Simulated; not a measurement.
**HfTaN2: energies, forces and stress near the listed structure**

Aim: see how energy, forces, stress and gap of HfTaN2 answer to further strains and shifts, swapped elements. Nothing is relaxed unless a step says so.

Method: DFT PBE, scalar-relativistic, plane waves, PAW.

## (1) The starting structure

Symmetry: R-3m, No. 166, trigonal system. The conventional cell has a = 3.173 Å, b = 3.173 Å, c = 15.403 Å, α = 90.00°, β = 90.00°, γ = 120.00°. Around Hf (site symmetry -3m) lie 6 N at 2.23 Å. Ta (site symmetry -3m) has 6 N at 2.24 Å as nearest neighbours. Around N (site symmetry 3m) lie 3 Hf at 2.23 Å and 3 Ta at 2.24 Å.

As a file:

```cif
data_structure
_symmetry_space_group_name_H-M 'R-3m:H'
_symmetry_Int_Tables_number 166
_cell_length_a 3.1726
_cell_length_b 3.1726
_cell_length_c 15.4032
_cell_angle_alpha 90.000
_cell_angle_beta 90.000
_cell_angle_gamma 120.000
_cell_volume 134.27
loop_
_atom_site_label
_atom_site_type_symbol
_atom_site_symmetry_multiplicity
_atom_site_Wyckoff_symbol
_atom_site_fract_x
_atom_site_fract_y
_atom_site_fract_z
_atom_site_occupancy
Hf1 Hf 3 a 0.00000 0.00000 0.00000 1
Ta1 Ta 3 b 0.66667 0.33333 0.83333 1
N1 N 6 c 0.33333 0.66667 0.91696 1
```

The structure comes from the Materials Project (structure only).

## (2) A distortion of lower symmetry

Against the listed cell: strain xx, yy, zz, yz, xz, xy = -2.8, -5.1, -2.7, +0.4, -0.7, -2.0 %; atoms moved by 0.06 Å root mean square, at most 0.08 Å.

input.yaml

```yaml
crystal:
  lattice:
    - [1.4874537672, 0.8576748162, 4.9864572143]
    - [-1.595456174, 0.9211274557, 5.0085070065]
    - [0.0009503943, -1.7170355712, 4.9864643151]
  atoms:
    - { symbol: Hf, position: [0.005361743, 0.0, -0.005361743] }
    - { symbol: Ta, position: [0.4876999428, 0.5, 0.5123000572] }
    - { symbol: "N", position: [0.2422563596, 0.2600249307, 0.2353180454] }
    - { symbol: "N", position: [0.7646819546, 0.7399750693, 0.7577436404] }
basis:
  ecutwfc: 420
kpoints:
  mp_grid: { grid: [14, 14, 14] }
hamiltonian:
  xc: pbe
scf:
  occupations: { method: gaussian, width: 0.1 }
output:
  forces: true
  stress: true
  eigenvalues: true
```

The run is started by

```bash
dft run input.yaml --threads 1 --pin off --max-ram 1331MiB --backend cpu --events-out ev --progress --plain --runs-dir out
```

The program printed, shortened:

```text
Warning: 1 symmetry operations that the atoms keep within the bar at which the run's group was sought (crystal.symmetry.tolerance 1.0e-5, or twice it) were not taken beside the 1 unitary ones that the detection took (of a slab, those that keep its plane). If the more symmetric cell is [...]
Warning: RAYON_NUM_THREADS=1 ignored (pool sized by the plan → 1); use --threads N
[...]
Pseudopotentials: kind: paw
Pseudopotential: Hf, paw, valence charge 26, recommended cutoff 420 eV (normal), Hf.paw
Pseudopotential: Ta, paw, valence charge 13, recommended cutoff 420 eV (normal), Ta.paw
Pseudopotential: N, paw, valence charge 5, recommended cutoff 420 eV (normal), N.paw
Functional definition: PBE
[...]
Crystal: 4 atoms, lattice volume = 40.107 Å³
Basis set: ecut = 420 eV, 775 PW (Γ), FFT grids on a1−a3, a2−a3, a3, exchange–correlation on 40×48×72 points (8 copies of the dense FFT grid, shifted against one another)
Bands: 30, of which v1, the nominal top of the filled ones, is band 25 counted from 1 (24 counted from 0)
Symmetry: 1 space group operations
Space group: P1 (ITA 1), of the structure as read, at distance tolerance 3.4e-5 Å
k-points: 1376 of 2744 (time reversal used)
[...]
SCF iter   1: F=—  HF=-26425.893678 eV  |F-HF|=—  |Δ(HF+E_count)|=         —  Δρ=3.87e-3  dr2=4.88e-3  ethr=1.77e-3  ⟨swp⟩=5.3  Hψ=175228  notcnv=0
[...]
SCF iter   7: F=-26425.893798 eV  HF=-26425.893798 eV  |F-HF|=2.77e-8  |Δ(HF+E_count)|=   7.32e-8  Δρ=8.45e-6  dr2=2.42e-8  ethr=2.04e-10  ⟨swp⟩=7.6  Hψ=185573  notcnv=0
[...]
SCF converged after 7 iterations
Free energy (F): -26425.893798 eV
[...]
E sigma→0 (E₀):  -26425.891207 eV
Entropy (-TS):   -0.005182 eV (-1.295 meV/atom)
Fermi energy:    25.357777 eV
[...]
--- Forces (eV/Å), atoms counted from 1 ---
  atom   1  Hf    -0.00123130    -0.00212921    -0.00000703
  atom   2  Ta     0.47252403     0.81839931     0.00003078
  atom   3  N      0.58822777    -0.88374751     1.00863382
  atom   4  N     -1.05951410     0.06748844    -1.00865795
[...]
--- Stress (GPa, compression-positive) ---
       38.589431      12.339695      11.125678
       12.339695      52.834257      -6.420753
       11.125677      -6.420752      43.665195
  P = ⅓ Tr σ = 45.0296 GPa (450.296 kbar)
--- Band table (eV; the first three rows and the last of 1376) ---
[...]
```

Wall time 81 s (1 thread of an x86-64 CPU, shared host); peak memory 1.3 GiB.

## (3) Substitution of an element, cell strained: Hf → W, first probe

Against the listed cell: W takes all sites of Hf, and lengths are scaled by 0.984 as a first guess of the size; strain xx, yy, zz, yz, xz, xy = +1.1, +1.1, +1.1, +0.0, +0.0, +0.0 %.

input.yaml

```yaml
crystal:
  lattice:
    - [1.57773547, 0.9109059984, 5.1066167423]
    - [-1.57773547, 0.9109059984, 5.1066167423]
    - [0.0, -1.8218119966, 5.1066167423]
  atoms:
    - { symbol: W, position: [0.0, 0.0, 0.0] }
    - { symbol: Ta, position: [0.5, 0.5, 0.5] }
    - { symbol: "N", position: [0.250298, 0.250298, 0.250298] }
    - { symbol: "N", position: [0.749702, 0.749702, 0.749702] }
basis:
  ecutwfc: 420
kpoints:
  mp_grid: { grid: [6, 6, 6] }
hamiltonian:
  xc: pbe
scf:
  occupations: { method: gaussian, width: 0.1 }
output:
  forces: true
  stress: true
  eigenvalues: true
```

The run is started by

```bash
dft run input.yaml --threads 1 --pin off --max-ram 1331MiB --backend cpu --events-out ev --progress --plain --runs-dir out
```

The program printed, shortened:

```text
Warning: RAYON_NUM_THREADS=1 ignored (pool sized by the plan → 1); use --threads N
[...]
[... 1 set-up line as earlier in the session ...]
Pseudopotential: W, paw, valence charge 14, recommended cutoff 420 eV (normal), W.paw
[... 3 set-up lines as earlier in the session ...]
[...]
Crystal: 4 atoms, lattice volume = 44.034 Å³
Basis set: ecut = 420 eV, 839 PW (Γ), FFT grids on a1−a3, a2−a3, a3, exchange–correlation on 48×48×80 points (8 copies of the dense FFT grid, shifted against one another)
Bands: 23, of which v1, the nominal top of the filled ones, is band 19 counted from 1 (18 counted from 0)
Symmetry: 12 space group operations
Space group: R-3m (ITA 166), of the structure as read, at distance tolerance 3.5e-5 Å
k-points: 32 of 216
[...]
SCF iter   1: F=—  HF=-21086.006302 eV  |F-HF|=—  |Δ(HF+E_count)|=         —  Δρ=4.68e-3  dr2=6.58e-3  ethr=1.77e-3  ⟨swp⟩=5.1  Hψ=3217  notcnv=0
[...]
SCF iter   6: F=-21086.005734 eV  HF=-21086.005734 eV  |F-HF|=1.50e-9  |Δ(HF+E_count)|=   3.33e-9  Δρ=3.40e-6  dr2=4.24e-9  ethr=2.70e-10  ⟨swp⟩=5.7  Hψ=2726  notcnv=0
[...]
SCF converged after 6 iterations
Free energy (F): -21086.005734 eV
[...]
E sigma→0 (E₀):  -21085.998594 eV
Entropy (-TS):   -0.014279 eV (-3.570 meV/atom)
Fermi energy:    21.018344 eV
[...]
--- Forces (eV/Å), atoms counted from 1 ---
  atom   1  W     -0.00000000     0.00000000     0.00000000
  atom   2  Ta    -0.00000000     0.00000000    -0.00000000
  atom   3  N      0.00000000    -0.00000000    -0.00278806
  atom   4  N      0.00000000     0.00000000     0.00278806
[...]
--- Stress (GPa, compression-positive) ---
      -11.558454       0.000000       0.000000
        0.000000     -11.558454      -0.000000
        0.000000      -0.000000     -17.741724
  P = ⅓ Tr σ = -13.6195 GPa (-136.195 kbar)
--- Band table (eV; the first three rows and the last of 32) ---
[... band rows left out ...]
[...]
```

It took 1.2 s on 1 thread of an x86-64 CPU, shared host; peak memory 0.4 GiB.

## (4) Substitution of an element, cell strained: Hf → W

input.yaml: that of step 3 with these lines changed.

```diff
@@ -13,3 +13,3 @@
 kpoints:
-  mp_grid: { grid: [6, 6, 6] }
+  mp_grid: { grid: [15, 15, 15] }
 hamiltonian:
@@ -22 +22,5 @@
   eigenvalues: true
+  write_density: true
+  write_potential: true
+  elf: true
+  volumetric_format: npy
```

The run is started by

```bash
dft run input.yaml --threads 1 --pin off --max-ram 1331MiB --backend cpu --events-out ev --progress --plain --runs-dir out
```

The program printed:

```text
Warning: RAYON_NUM_THREADS=1 ignored (pool sized by the plan → 1); use --threads N
basis.fft_grid_basis auto: the FFT boxes are laid along the combinations [[1, -1, 0], [0, 1, 0], [0, -1, 1]] of the cell's own vectors, 3.155, 5.422 and 3.155 Å long. The dense box has 24×40×24 points. Along the cell's own vectors, as sized, it would have 40×40×40, 2.78 times as many. Of the 12 symmetry operations that the crystal satisfies within crystal.symmetry.tolerance (time reversal apart; of a slab, those that keep its plane) the dense box along the cell's own vectors carries 12, and the one as laid loses 8 of those. basis.fft_grid_basis: typed keeps the cell's own vectors: state it where this run's energies or levels are differenced outside the engine with another run's, or held beside a run that keeps those vectors. Those combinations have planes normal to reciprocal vector 3, as the cell's own vectors have. Each planar average written beside output.write_density, output.write_potential has a row for each plane of the box: 24. The volumetric files lie along those combinations, not along the cell's own vectors: a cube or XSF file states them, and fields.json those of NumPy files.
Engine: dft, x86_64-unknown-linux-gnu
[... 5 set-up lines as earlier in the session ...]
  parameter kappa = 0.804
  parameter beta = 0.06672455060314922
  exchange = pbe_x(kappa = kappa, mu = beta*pi^2/3)
  correlation = pbe_c(beta = beta)
Crystal: 4 atoms, lattice volume = 44.034 Å³
Basis set: ecut = 420 eV, 839 PW (Γ), FFT grids on a1−a2, a2, −a2+a3, exchange–correlation on 48×80×48 points (8 copies of the dense FFT grid, shifted against one another)
Bands: 23, of which v1, the nominal top of the filled ones, is band 19 counted from 1 (18 counted from 0)
[... 2 set-up lines as earlier in the session ...]
k-points: 344 of 3375
Non-local potential: W, projectors of the file, l = 0: 3, l = 1: 2, l = 2: 2, l = 3: 1
Non-local potential: Ta, projectors of the file, l = 0: 3, l = 1: 2, l = 2: 2, l = 3: 1
Non-local potential: N, projectors of the file, l = 0: 2, l = 1: 2, l = 2: 1
PAW form: soft (Blöchl's): semilocal exchange-correlation on the pseudo side does not see the compensation charge
PAW one-centre angular grid: W, 590 points (default); XC on 64 Gauss nodes
PAW one-centre angular grid: Ta, 590 points (default); XC on 64 Gauss nodes
PAW one-centre angular grid: N, 110 points (default); XC on 64 Gauss nodes
Initial density: superposition of atomic densities (neutral atoms: chi_scale 0, normalization atom), corrected by the library's trained network
Initial wavefunctions: pseudopotential atomic-orbital guess
Functional: x = pbe(κ = 0.804, μ = 0.2195149727645171), c = pbe(β = 0.06672455060314922)
SCF iter   1: F=—  HF=-21086.025014 eV  |F-HF|=—  |Δ(HF+E_count)|=         —  Δρ=4.13e-3  dr2=4.12e-3  ethr=1.77e-3  ⟨swp⟩=5.2  Hψ=34683  notcnv=0
preconditioner: auto → Kerker (q_TF=auto, 2.650 Å⁻¹)  [metal: Δε(μ)=0.007 eV  Ē_g=9.104 eV  σ=0.100 eV  W_gap=0.04  n_scr=16 (ndim 8)  ℏωp=25.6 eV  f_vac=0.000  D(μ)=2.41/eV (n_scr^D=28)]
SCF iter   2: F=—  HF=-21086.025128 eV  |F-HF|=—  |Δ(HF+E_count)|=   1.15e-4  Δρ=2.33e-3  dr2=1.43e-3  ethr=1.11e-5  ⟨swp⟩=1.2  Hψ=10760  notcnv=0
SCF iter   3: F=—  HF=-21086.025186 eV  |F-HF|=—  |Δ(HF+E_count)|=   5.78e-5  Δρ=2.58e-4  dr2=2.37e-5  ethr=3.87e-6  ⟨swp⟩=2.0  Hψ=10105  notcnv=0
SCF iter   4: F=—  HF=-21086.025183 eV  |F-HF|=—  |Δ(HF+E_count)|=   3.35e-6  Δρ=7.00e-5  dr2=2.04e-6  ethr=6.42e-8  ⟨swp⟩=2.1  Hψ=11142  notcnv=0
SCF iter   5: F=—  HF=-21086.025183 eV  |F-HF|=—  |Δ(HF+E_count)|=   6.98e-8  Δρ=1.57e-5  dr2=1.39e-7  ethr=5.50e-9  ⟨swp⟩=2.4  Hψ=12026  notcnv=0
SCF iter   6: F=-21086.025183 eV  HF=-21086.025183 eV  |F-HF|=2.07e-9  |Δ(HF+E_count)|=   2.65e-9  Δρ=3.54e-6  dr2=5.05e-9  ethr=2.70e-10  ⟨swp⟩=10.1  Hψ=51157  notcnv=0
SCF 1 converged in 6 iterations: F = -21086.025183 eV  dr2 = 5.05e-9
SCF converged after 6 iterations
Free energy (F): -21086.025183 eV
Harris-Foulkes:  -21086.025183 eV  (|F-HF|=2.07e-9)
Internal energy: -21086.013081 eV  (E = F + TS)
E sigma→0 (E₀):  -21086.019132 eV
Entropy (-TS):   -0.012101 eV (-3.025 meV/atom)
Fermi energy:    21.030790 eV
--- Per-component energies (eV) ---
  E_band       = -128.969515
  E_kinetic    = 1078.671225
  E_local      = -1355.670913  (includes V_loc(G=0)·N_el)
  E_nonlocal   = 105.418435
  E_hartree    = 457.224951
  E_xc         = -605.390865
  E_vxc        = -595.619001  (∫ρ·V_xc dr)
  E_paw        = -17213.491942  (= ΣΔE_a)
  E_vpaw       = -276.219018  (= ΣTr[D̂ρ^β])
  E_aug_tail   = 0.000242  (compensation charges beyond the density's cutoff)
  E_ewald      = -3552.774215
  E_smearing   = -0.012101  (= −TS)
  E_closure    = 0.000000  (closes the sum)
  Σ components = -21086.025183   (vs F -21086.025183, Δ=0.00e0)
--- Forces (eV/Å), atoms counted from 1 ---
  atom   1  W      0.00000000     0.00000000     0.00000000
  atom   2  Ta     0.00000000     0.00000000    -0.00000000
  atom   3  N      0.00000000    -0.00000000    -0.01708578
  atom   4  N     -0.00000000     0.00000000     0.01708578
  max |Σ_I F_I| component: 1.16e-18 eV/Å
--- Stress (GPa, compression-positive) ---
      -12.975714       0.000000      -0.000000
        0.000000     -12.975714      -0.000000
        0.000000      -0.000000     -14.963050
  P = ⅓ Tr σ = -13.6382 GPa (-136.382 kbar)
--- Band table (eV; the first three rows and the last of 344) ---
  k-point 0: bands = ["-54.5758", "-48.5998", "-18.9245", "-18.6701", "-18.6701", "-15.2108", "-14.9134", "-14.9134", "2.3905", "5.1484", "10.8332", "13.4981", "13.4981", "17.2389", "17.2389", "17.2925", "18.4854", "18.4854", "18.6233", "20.4544", "20.4544", "22.0442", "22.2697"]
  k-point 1: bands = ["-54.5749", "-48.5985", "-18.9206", "-18.6867", "-18.6738", "-15.2076", "-14.9380", "-14.9188", "2.4775", "5.0867", "10.9584", "13.5470", "13.5647", "16.5611", "16.9458", "16.9646", "18.5063", "18.8112", "18.9130", "20.6010", "21.0086", "21.9865", "22.2299"]
  k-point 2: bands = ["-54.5726", "-48.5948", "-18.9095", "-18.7335", "-18.6845", "-15.1986", "-15.0068", "-14.9339", "2.7244", "4.9292", "11.2987", "13.6830", "13.7334", "15.3520", "16.3647", "16.4359", "18.4135", "19.4221", "19.5337", "21.0174", "21.4365", "21.8613", "22.1517"]
  k-point 343: bands = ["-54.5749", "-48.5986", "-18.9019", "-18.6870", "-18.6738", "-15.2432", "-14.9378", "-14.9192", "3.5787", "3.6754", "13.2477", "13.4111", "14.4734", "14.7033", "14.9558", "15.0669", "19.0820", "19.6407", "19.6804", "20.6479", "20.7866", "21.0247", "23.2154"]
```

It took 12 s on 1 thread of an x86-64 CPU, shared host; peak memory 0.59 GiB.

Axes a, b and c in the maps are those of this run's conventional cell (a, b, c = 3.155, 3.155, 15.320 Å).

Density in a lattice plane of the grid's cell (edges 3.16 and 15.32 Å, at 0.000 of the third edge), which holds W and Ta and N.

Ten even steps from ' ' (0.17 e/Å³) to '@' (4.41 e/Å³):
```
==..      ..
            
      ..    
..          
%%==      ==
..          
      ..    
            
==..      ..
**%%      %%
==..      ..
            
      ..    
..          
%%==      ==
..          
      ..    
            
==..      ..
##@@      @@
```
Columns run along the first of these edges and rows up along the second, over one cell in 6 and 20 even steps from the bottom left corner. Atoms in the plane (fractional): W at (0.00, 0.00), Ta at (1.00, 0.50), N at (0.00, 0.25), N at (1.00, 0.75).

ELF in the same plane.

Values, 12 rows by 6 columns:
```
0.23 0.22 0.45 0.61 0.45 0.22
0.31 0.20 0.21 0.41 0.21 0.20
0.04 0.74 0.46 0.22 0.46 0.74
0.25 0.20 0.24 0.40 0.23 0.20
0.16 0.18 0.45 0.62 0.45 0.18
0.00 0.69 0.24 0.21 0.24 0.69
0.16 0.18 0.45 0.62 0.45 0.18
0.25 0.20 0.23 0.40 0.24 0.20
0.04 0.74 0.46 0.22 0.46 0.74
0.31 0.20 0.21 0.41 0.21 0.20
0.23 0.22 0.45 0.61 0.45 0.22
0.00 0.68 0.26 0.22 0.26 0.68
```
Columns run along the first of these edges and rows up along the second, over one cell in 6 and 12 even steps from the bottom left corner. Atoms in the plane (fractional): W at (0.00, 0.00), Ta at (1.00, 0.50), N at (0.00, 0.25), N at (1.00, 0.75).

Both are smooth fields of the valence electrons: close to the nuclei they are not physical.

The highest ELF values outside the cores: 0.81 in the shell around N, 0.6 Å from N.

(Part 1 of 2 ends here.)
